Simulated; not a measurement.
# AlGaN₂: a line through an energy map

Aim: follow the energy of AlGaN2 (P-4m2, No. 115; 4 atoms in the cell) along one coordinate, equal normal strain along x, y and z, with the other held at equal engineering shear yz, xz and xy = −11.0 %.

Method: DFT LDA, scalar-relativistic, plane waves, PAW.

3 further runs of the same task are left out: 3 set aside as unsound or not needed.

### Step 1. Starting point

The structure is tetragonal, space group P-4m2 (No. 115). Conventional cell: a = 3.115 Å, b = 3.115 Å, c = 4.384 Å, α = 90.00°, β = 90.00°, γ = 90.00°. Al (site symmetry -4m2) has 4 N at 1.88 Å as nearest neighbours. Around Ga (site symmetry -4m2) lie 4 N at 1.93 Å. N (site symmetry 2mm) has 2 Al at 1.88 Å and 2 Ga at 1.93 Å as nearest neighbours.

As a file:

```cif
data_structure
_symmetry_space_group_name_H-M 'P-4m2'
_symmetry_Int_Tables_number 115
_cell_length_a 3.1152
_cell_length_b 3.1152
_cell_length_c 4.3839
_cell_angle_alpha 90.000
_cell_angle_beta 90.000
_cell_angle_gamma 90.000
_cell_volume 42.54
loop_
_atom_site_label
_atom_site_type_symbol
_atom_site_symmetry_multiplicity
_atom_site_Wyckoff_symbol
_atom_site_fract_x
_atom_site_fract_y
_atom_site_fract_z
_atom_site_occupancy
Al1 Al 1 c 0.50000 0.50000 0.50000 1
Ga1 Ga 1 a 0.00000 0.00000 0.00000 1
N1 N 2 g 0.50000 0.00000 0.74007 1
```

It goes back to an entry of the Materials Project, which need not be the stable form.

This cell was relaxed beforehand with the same method: volume 10.64 Å³/atom, gap on the mesh 3.06 eV.

### Step 2. The scan

The energy is mapped over two homogeneous strains (x along [1 0 0], y along [0 1 0], z along [0 0 1] of the conventional cell).

The axes are (1) equal engineering shear yz, xz and xy: 5 values from −11.0 %; (2) equal normal strain along x, y and z: 5 values from −3.0 %.

Relaxed at each point: the atoms inside the fixed cell. Energies count from the relaxed crystal. Points are written as (first, second).

### Step 3. Grid point (−11.0 %, −3.0 %)

Contents of input.yaml:

```yaml
crystal:
  lattice:
    - [3.0217565093, -0.1713367093, -0.1713367093]
    - [-0.1713367093, 3.0217565093, -0.1713367093]
    - [-0.2411166422, -0.2411166422, 4.2524207801]
  atoms:
    - { symbol: Al, position: [0.5, 0.5, 0.5] }
    - { symbol: Ga, position: [0.0, 0.0, 0.0] }
    - { symbol: "N", position: [0.5, 0.0, 0.740073839] }
    - { symbol: "N", position: [0.0, 0.5, 0.259926161] }
basis:
  ecutwfc: 520.0
kpoints:
  mp_grid: { grid: [8, 8, 6] }
hamiltonian:
  xc: lda
  pseudopotentials: { kind: paw, paw: { folder: soft_1 } }
scf:
  occupations: { method: gaussian, width: 0.05 }
output:
  forces: true
  stress: true
  eigenvalues: true
relax:
  adjacent_minimum: "off"
  f_tol: 0.01
  max_steps: 30
```

Command:

```bash
$ dft run input.yaml --threads 1 --pin off --max-ram 2048MiB --backend cpu --events-out ev --progress --plain --runs-dir out
```

What it wrote, cut to the lines that bear on the results:

```text
Warning: <dir> the record states the generating functional pbe (its physics header spells it `PBE`), which answers neither for hamiltonian.xc's functional nor for the lda family's — results may be inconsistent (PPs are generated against a specific XC)
[...]
Warning: output.stress: scf.convergence.dr2_threshold = 1e-7 eV (the SCF's general default) is looser than the 4e-10 eV advised for a printed stress (1e-10 eV for each atom of the cell: 4). What an SCF threshold leaves in a stress goes as its square root, and in the free energy as the [...]
Warning: RAYON_NUM_THREADS=1 ignored (pool sized by the plan → 1); use --threads N
[...]
Pseudopotentials: kind: paw
Pseudopotential: Al, paw, valence charge 3, recommended cutoff 420 eV (normal), <dir>
Pseudopotential: Ga, paw, valence charge 13, recommended cutoff 420 eV (normal), <dir>
Pseudopotential: N, paw, valence charge 5, recommended cutoff 420 eV (normal), <dir>
Functional definition: SPW92
[...]
Crystal: 4 atoms, lattice volume = 38.440 Å³
Basis set: ecut = 520 eV, 1033 PW (Γ)
Bands: 17, of which v1, the nominal top of the filled ones, is band 13 counted from 1 (12 counted from 0)
Symmetry: 2 space group operations
Space group: C2 (ITA 5), of the structure as read, at distance tolerance 3.4e-5 Å
k-points: 114 of 384 (time reversal used)
[...]
SCF iter   1: F=—  HF=-4973.183106 eV  |F-HF|=—  |Δ(HF+E_count)|=         —  Δρ=1.45e-1  dr2=7.87e0  ethr=3.10e-3  ⟨swp⟩=5.4  Hψ=9586  notcnv=0
[...]
relax step   1: F+E_penalty+E_count = -4970.51714829 eV  Δ(F+E_penalty+E_count) = +0.000e0 eV  max|allowed force component| = 1.973e0 eV/Å  Δτ_max = 0.0000 Å  (7 SCF iters, dr2 threshold 2.50e-6 eV, accepted)
[...]
relax step   5: F+E_penalty+E_count = -4970.83503100 eV  Δ(F+E_penalty+E_count) = -2.098e-4 eV  max|allowed force component| = 1.014e-2 eV/Å  Δτ_max = 0.0027 Å  (6 SCF iters, dr2 threshold 2.54e-7 eV, accepted)
[...]
relax step   6: F+E_penalty+E_count = -4970.83503644 eV  Δ(F+E_penalty+E_count) = -5.449e-6 eV  max|allowed force component| = 1.376e-3 eV/Å  Δτ_max = 0.0006 Å  (6 SCF iters, accepted)
SCF converged after 6 iterations
Free energy (F): -4970.835036 eV
[...]
E sigma→0 (E₀):  -4970.835036 eV
Fermi energy:    11.705622 eV
[...]
--- Forces (eV/Å), atoms counted from 1 ---
  atom   1  Al     0.00137508    -0.00137508     0.00000000
  atom   2  Ga    -0.00122123     0.00122123     0.00000000
  atom   3  N      0.00045228     0.00061082     0.00102202
  atom   4  N     -0.00061082    -0.00045228    -0.00102202
[...]
--- Stress (GPa, compression-positive) ---
       21.269305       9.351194      24.144679
        9.351194      21.269305      24.144679
       24.144678      24.144678      28.502302
  P = ⅓ Tr σ = 23.6803 GPa (236.803 kbar)
--- Band table (eV; the first three rows and the last of 114) ---
  k-point 0: bands = ["-6.4656", "-4.5653", "-3.4960", "-3.4339", "-3.4065", "-3.1968", "-1.7984", "3.9341", "7.3521", "7.3895", "9.1352", "9.4556", "10.7881", "13.0380", "13.4180", "18.0889", "19.7554"]
[...]
--- Relaxed structure (6 steps of the walk, 6 accepted, 0 SCFs on fresh bases) ---
  F+E_penalty+E_count = -4970.83503644 eV   max|allowed force component| = 1.376e-3 eV/Å
  atoms:
    - { symbol: Al, position: [0.5074247183142946, 0.4925752816857053, 0.4999999999999999] }
    - { symbol: Ga, position: [0.01979393407955035, -0.01979393407955034, 2.6050467337769407e-19] }
    - { symbol: N, position: [0.4922738607378661, 0.019492513131711298, 0.740410198080349] }
    - { symbol: N, position: [-0.01949251313171128, 0.5077261392621338, 0.2595898019196507] }
```

Wall time 48 s (1 thread of AMD EPYC 7R43 (Zen 3), shared host); peak memory 0.48 GiB.

Relaxation path:

| step | energy from step 1 (eV/cell) | largest force component (eV/Å) |
| --- | --- | --- |
| 1 | 0.0000 | 1.9726 |
| 2 | -0.1629 | 1.3696 |
| 3 | -0.3174 | 0.0744 |
| 4 | -0.3177 | 0.0638 |
| 5 | -0.3179 | 0.0101 |
| 6 | -0.3179 | 0.0014 |

Step 1 is the start.

Energy on the map's scale: 267 meV/atom.

### Step 4. The run at (−11.0 %, −1.5 %)

Edit input.yaml of step 3 so:

```diff
@@ -2,5 +2,5 @@
   lattice:
-    - [3.0217565093, -0.1713367093, -0.1713367093]
-    - [-0.1713367093, 3.0217565093, -0.1713367093]
-    - [-0.2411166422, -0.2411166422, 4.2524207801]
+    - [3.0684847028, -0.1713367093, -0.1713367093]
+    - [-0.1713367093, 3.0684847028, -0.1713367093]
+    - [-0.2411166422, -0.2411166422, 4.3181798644]
   atoms:
```

Command:

```bash
$ dft run input.yaml --threads 1 --pin off --max-ram 2048MiB --backend cpu --events-out ev --progress --plain --runs-dir out
```

What it wrote, cut to the lines that bear on the results:

```text
Warning: <dir> the record states the generating functional pbe (its physics header spells it `PBE`), which answers neither for hamiltonian.xc's functional nor for the lda family's — results may be inconsistent (PPs are generated against a specific XC)
[...]
Warning: output.stress: scf.convergence.dr2_threshold = 1e-7 eV (the SCF's general default) is looser than the 4e-10 eV advised for a printed stress (1e-10 eV for each atom of the cell: 4). What an SCF threshold leaves in a stress goes as its square root, and in the free energy as the [...]
Warning: RAYON_NUM_THREADS=1 ignored (pool sized by the plan → 1); use --threads N
[...]
[... 5 set-up lines as earlier in the session ...]
[...]
Crystal: 4 atoms, lattice volume = 40.264 Å³
Basis set: ecut = 520 eV, 1097 PW (Γ)
Bands: 17, of which v1, the nominal top of the filled ones, is band 13 counted from 1 (12 counted from 0)
[...]
E sigma→0 (E₀):  -4971.058320 eV
Fermi energy:    11.022171 eV
[...]
--- Forces (eV/Å), atoms counted from 1 ---
  atom   1  Al     0.00035495    -0.00035495     0.00000000
  atom   2  Ga    -0.00079078     0.00079078     0.00000000
  atom   3  N      0.00094244     0.00051711    -0.00170773
  atom   4  N     -0.00051711    -0.00094244     0.00170773
[...]
--- Stress (GPa, compression-positive) ---
        9.400297       9.233137      22.743033
        9.233137       9.400297      22.743033
       22.743033      22.743033      15.817229
  P = ⅓ Tr σ = 11.5393 GPa (115.393 kbar)
--- Band table (eV; the first three rows and the last of 114) ---
  k-point 0: bands = ["-6.7614", "-5.0861", "-4.1108", "-4.0551", "-4.0273", "-3.8459", "-2.4156", "3.4359", "6.8007", "6.8107", "8.5406", "8.8024", "10.0802", "12.0593", "12.7087", "17.1840", "18.8223"]
[...]
--- Relaxed structure (5 steps of the walk, 5 accepted, 0 SCFs on fresh bases) ---
  F+E_penalty+E_count = -4971.05832014 eV   max|allowed force component| = 1.708e-3 eV/Å
  atoms:
    - { symbol: Al, position: [0.5071498613046306, 0.4928501386953692, 0.49999999999999994] }
    - { symbol: Ga, position: [0.017211135360475714, -0.017211135360475714, 8.664394002580268e-20] }
    - { symbol: N, position: [0.49262288581182895, 0.01698388247693529, 0.7403998433468741] }
    - { symbol: N, position: [-0.016983882476935303, 0.507377114188171, 0.25960015665312564] }
```

Wall time 44 s (1 thread of AMD EPYC 7R43 (Zen 3), shared host); peak memory 0.47 GiB.

Relaxation path:

| step | energy from step 1 (eV/cell) | largest force component (eV/Å) |
| --- | --- | --- |
| 1 | 0.0000 | 1.5846 |
| 2 | -0.1165 | 1.0925 |
| 3 | -0.2287 | 0.0669 |
| 4 | -0.2291 | 0.0242 |
| 5 | -0.2292 | 0.0017 |

Step 1 is the start.

On the map this point reads 211 meV/atom.

### Step 5. Point (−11.0 %, 0.0 %)

Edit input.yaml of step 4 so:

```diff
@@ -2,5 +2,5 @@
   lattice:
-    - [3.0684847028, -0.1713367093, -0.1713367093]
-    - [-0.1713367093, 3.0684847028, -0.1713367093]
-    - [-0.2411166422, -0.2411166422, 4.3181798644]
+    - [3.1152128962, -0.1713367093, -0.1713367093]
+    - [-0.1713367093, 3.1152128962, -0.1713367093]
+    - [-0.2411166422, -0.2411166422, 4.3839389486]
   atoms:
```

Command:

```bash
$ dft run input.yaml --threads 1 --pin off --max-ram 2048MiB --backend cpu --events-out ev --progress --plain --runs-dir out
```

What it wrote, cut to the lines that bear on the results:

```text
Warning: <dir> the record states the generating functional pbe (its physics header spells it `PBE`), which answers neither for hamiltonian.xc's functional nor for the lda family's — results may be inconsistent (PPs are generated against a specific XC)
[...]
Warning: output.stress: scf.convergence.dr2_threshold = 1e-7 eV (the SCF's general default) is looser than the 4e-10 eV advised for a printed stress (1e-10 eV for each atom of the cell: 4). What an SCF threshold leaves in a stress goes as its square root, and in the free energy as the [...]
Warning: RAYON_NUM_THREADS=1 ignored (pool sized by the plan → 1); use --threads N
[...]
[... 5 set-up lines as earlier in the session ...]
[...]
Crystal: 4 atoms, lattice volume = 42.144 Å³
Basis set: ecut = 520 eV, 1139 PW (Γ)
Bands: 17, of which v1, the nominal top of the filled ones, is band 13 counted from 1 (12 counted from 0)
[...]
E sigma→0 (E₀):  -4971.157371 eV
Fermi energy:    10.263652 eV
[...]
--- Forces (eV/Å), atoms counted from 1 ---
  atom   1  Al     0.00042486    -0.00042486     0.00000000
  atom   2  Ga    -0.00036626     0.00036626     0.00000000
  atom   3  N      0.00051588     0.00056773    -0.00028104
  atom   4  N     -0.00056773    -0.00051588     0.00028104
[...]
--- Stress (GPa, compression-positive) ---
       -0.347263       9.099728      21.235644
        9.099728      -0.347263      21.235644
       21.235643      21.235643       5.399289
  P = ⅓ Tr σ = 1.5683 GPa (15.683 kbar)
--- Band table (eV; the first three rows and the last of 114) ---
  k-point 0: bands = ["-7.0425", "-5.5882", "-4.7045", "-4.6543", "-4.6279", "-4.4708", "-3.0029", "2.9656", "6.2671", "6.2817", "7.9830", "8.1859", "9.3990", "11.1284", "12.0463", "16.3102", "17.9321"]
[...]
--- Relaxed structure (5 steps of the walk, 5 accepted, 0 SCFs on fresh bases) ---
  F+E_penalty+E_count = -4971.15737147 eV   max|allowed force component| = 5.694e-4 eV/Å
  atoms:
    - { symbol: Al, position: [0.5065839221838003, 0.49341607781619967, 0.5] }
    - { symbol: Ga, position: [0.014678536343783497, -0.01467853634378349, 7.157281349409916e-19] }
    - { symbol: N, position: [0.4933729968027834, 0.01463545533036717, 0.7402996926795424] }
    - { symbol: N, position: [-0.014635455330367187, 0.5066270031972168, 0.2597003073204574] }
```

Run time: 46 s. Hardware: 1 thread of AMD EPYC 7R43 (Zen 3), shared host; peak memory 0.48 GiB.

Relaxation path:

```csv
step,energy from step 1 (eV/cell),largest force component (eV/Å)
1,0.0000,1.2452
2,-0.0787,0.8554
3,-0.1570,0.0595
4,-0.1572,0.0189
5,-0.1572,0.0006
```

Step 1 is the start.

That is 187 meV/atom from the zero.

### Step 6. The run at (−11.0 %, 1.5 %)

Edit input.yaml of step 5 so:

```diff
@@ -2,5 +2,5 @@
   lattice:
-    - [3.1152128962, -0.1713367093, -0.1713367093]
-    - [-0.1713367093, 3.1152128962, -0.1713367093]
-    - [-0.2411166422, -0.2411166422, 4.3839389486]
+    - [3.1619410896, -0.1713367093, -0.1713367093]
+    - [-0.1713367093, 3.1619410896, -0.1713367093]
+    - [-0.2411166422, -0.2411166422, 4.4496980328]
   atoms:
```

Command:

```bash
$ dft run input.yaml --threads 1 --pin off --max-ram 2048MiB --backend cpu --events-out ev --progress --plain --runs-dir out
```

What it wrote, cut to the lines that bear on the results:

```text
Warning: <dir> the record states the generating functional pbe (its physics header spells it `PBE`), which answers neither for hamiltonian.xc's functional nor for the lda family's — results may be inconsistent (PPs are generated against a specific XC)
[...]
Warning: output.stress: scf.convergence.dr2_threshold = 1e-7 eV (the SCF's general default) is looser than the 4e-10 eV advised for a printed stress (1e-10 eV for each atom of the cell: 4). What an SCF threshold leaves in a stress goes as its square root, and in the free energy as the [...]
Warning: RAYON_NUM_THREADS=1 ignored (pool sized by the plan → 1); use --threads N
[...]
[... 5 set-up lines as earlier in the session ...]
[...]
Crystal: 4 atoms, lattice volume = 44.081 Å³
Basis set: ecut = 520 eV, 1171 PW (Γ)
Bands: 17, of which v1, the nominal top of the filled ones, is band 13 counted from 1 (12 counted from 0)
[...]
E sigma→0 (E₀):  -4971.148524 eV
Fermi energy:    9.493181 eV
[...]
--- Forces (eV/Å), atoms counted from 1 ---
  atom   1  Al     0.00034392    -0.00034392     0.00000000
  atom   2  Ga    -0.00054585     0.00054585     0.00000000
  atom   3  N     -0.00097834    -0.00118280     0.00264092
  atom   4  N      0.00118280     0.00097834    -0.00264092
[...]
--- Stress (GPa, compression-positive) ---
       -8.281525       8.952152      19.642387
        8.952152      -8.281525      19.642387
       19.642387      19.642387      -3.082916
  P = ⅓ Tr σ = -6.5487 GPa (-65.487 kbar)
--- Band table (eV; the first three rows and the last of 114) ---
  k-point 0: bands = ["-7.3110", "-6.0739", "-5.2771", "-5.2326", "-5.2087", "-5.0723", "-3.5611", "2.5203", "5.7559", "5.7925", "7.4598", "7.6040", "8.7434", "10.2429", "11.4265", "15.4641", "17.0818"]
[...]
--- Relaxed structure (6 steps of the walk, 6 accepted, 0 SCFs on fresh bases) ---
  F+E_penalty+E_count = -4971.14852422 eV   max|allowed force component| = 2.641e-3 eV/Å
  atoms:
    - { symbol: Al, position: [0.5057809850917391, 0.49421901490826087, 0.5] }
    - { symbol: Ga, position: [0.012115894520685865, -0.012115894520685865, 7.741233321724111e-34] }
    - { symbol: N, position: [0.4945138168334539, 0.01241069644587884, 0.7401038090225726] }
    - { symbol: N, position: [-0.012410696445878847, 0.5054861831665461, 0.2598961909774275] }
```

Run time: 49 s. Hardware: 1 thread of AMD EPYC 7R43 (Zen 3), shared host; peak memory 0.48 GiB.

Step by step:

```csv
step,energy from step 1 (eV/cell),largest force component (eV/Å)
1,0.0000,0.9489
2,-0.0494,0.6475
3,-0.1001,0.0496
4,-0.1002,0.0516
5,-0.1004,0.0026
6,-0.1004,0.0026
```

Step 1 is the start.

On the map this point reads 189 meV/atom.

### Step 7. Point (−11.0 %, 3.0 %)

Edit input.yaml of step 6 so:

```diff
@@ -2,5 +2,5 @@
   lattice:
-    - [3.1619410896, -0.1713367093, -0.1713367093]
-    - [-0.1713367093, 3.1619410896, -0.1713367093]
-    - [-0.2411166422, -0.2411166422, 4.4496980328]
+    - [3.2086692831, -0.1713367093, -0.1713367093]
+    - [-0.1713367093, 3.2086692831, -0.1713367093]
+    - [-0.2411166422, -0.2411166422, 4.5154571171]
   atoms:
```

Command:

```bash
$ dft run input.yaml --threads 1 --pin off --max-ram 2048MiB --backend cpu --events-out ev --progress --plain --runs-dir out
```

What it wrote, cut to the lines that bear on the results:

```text
Warning: <dir> the record states the generating functional pbe (its physics header spells it `PBE`), which answers neither for hamiltonian.xc's functional nor for the lda family's — results may be inconsistent (PPs are generated against a specific XC)
[...]
Warning: output.stress: scf.convergence.dr2_threshold = 1e-7 eV (the SCF's general default) is looser than the 4e-10 eV advised for a printed stress (1e-10 eV for each atom of the cell: 4). What an SCF threshold leaves in a stress goes as its square root, and in the free energy as the [...]
Warning: RAYON_NUM_THREADS=1 ignored (pool sized by the plan → 1); use --threads N
[...]
[... 5 set-up lines as earlier in the session ...]
[...]
Crystal: 4 atoms, lattice volume = 46.077 Å³
Basis set: ecut = 520 eV, 1229 PW (Γ)
Bands: 17, of which v1, the nominal top of the filled ones, is band 13 counted from 1 (12 counted from 0)
[...]
E sigma→0 (E₀):  -4971.046528 eV
Fermi energy:    8.757330 eV
[...]
--- Forces (eV/Å), atoms counted from 1 ---
  atom   1  Al     0.00076459    -0.00076459     0.00000000
  atom   2  Ga    -0.00048138     0.00048138     0.00000000
  atom   3  N     -0.00118111    -0.00089979     0.00359297
  atom   4  N      0.00089979     0.00118111    -0.00359297
[...]
--- Stress (GPa, compression-positive) ---
      -14.660241       8.789341      17.986584
        8.789341     -14.660241      17.986584
       17.986584      17.986584      -9.906177
  P = ⅓ Tr σ = -13.0756 GPa (-130.756 kbar)
--- Band table (eV; the first three rows and the last of 114) ---
  k-point 0: bands = ["-7.5695", "-6.5455", "-5.8280", "-5.7905", "-5.7695", "-5.6507", "-4.0905", "2.0972", "5.2745", "5.3309", "6.9689", "7.0550", "8.1130", "9.4016", "10.8446", "14.6424", "16.2690"]
[...]
--- Relaxed structure (6 steps of the walk, 6 accepted, 0 SCFs on fresh bases) ---
  F+E_penalty+E_count = -4971.04652804 eV   max|allowed force component| = 3.593e-3 eV/Å
  atoms:
    - { symbol: Al, position: [0.5048136166618145, 0.4951863833381853, 0.4999999999999998] }
    - { symbol: Ga, position: [0.009384625346652426, -0.009384625346652426, 3.889597351451193e-34] }
    - { symbol: N, position: [0.4959615274695901, 0.01015976947805719, 0.7398269332946839] }
    - { symbol: N, position: [-0.010159769478057197, 0.5040384725304098, 0.2601730667053159] }
```

Run time: 53 s. Hardware: 1 thread of AMD EPYC 7R43 (Zen 3), shared host; peak memory 0.49 GiB.

The steps of the relaxation:

```
step  E - E(step 1) (eV/cell)  largest force component (eV/Å)
   1                   0.0000                          0.6906
   2                  -0.0278                          0.4652
   3                  -0.0569                          0.0665
   4                  -0.0570                          0.0683
   5                  -0.0573                          0.0036
   6                  -0.0573                          0.0036
```

Step 1 is the start.

Energy on the map's scale: 214 meV/atom.

### Step 8. Results

```
equal normal strain along x, y and z (%)  step  energy (meV/atom)  slope (meV/atom per %)  pressure (GPa)  band gap on the k-mesh (eV)
                                    −3.0     3                267                     −49            23.7                         1.83
                                    −1.5     4                211                     −26            11.5                         1.88
                                     0.0     5                187                      −7             1.6                         1.73
                                     1.5     6                189                      10            −6.5                         1.50
                                     3.0     7                214                      24           −13.1                         1.29
```

Energies count from the relaxed crystal. Slopes come from the forces (and the stress, where the cell changes), not from differences of energies.

**Reading.** The lowest point of the line is at 0.0 %, 187 meV/atom from the zero. A fit to energies and slopes at the lowest point and its two neighbours puts the minimum at 0.61 %, with a curvature of about 11 meV/atom per %². Divided by the reference volume, that is a stiffness of about 1700 GPa for this pattern of strain. The highest point computed, at −3.0 %, lies 81 meV/atom above the lowest. This is one cut through a surface in two coordinates; the map's lowest point lies off it.

The gaps are Kohn-Sham values of a semilocal functional, not quasiparticle or optical gaps. Such gaps usually fall short of the measured ones.
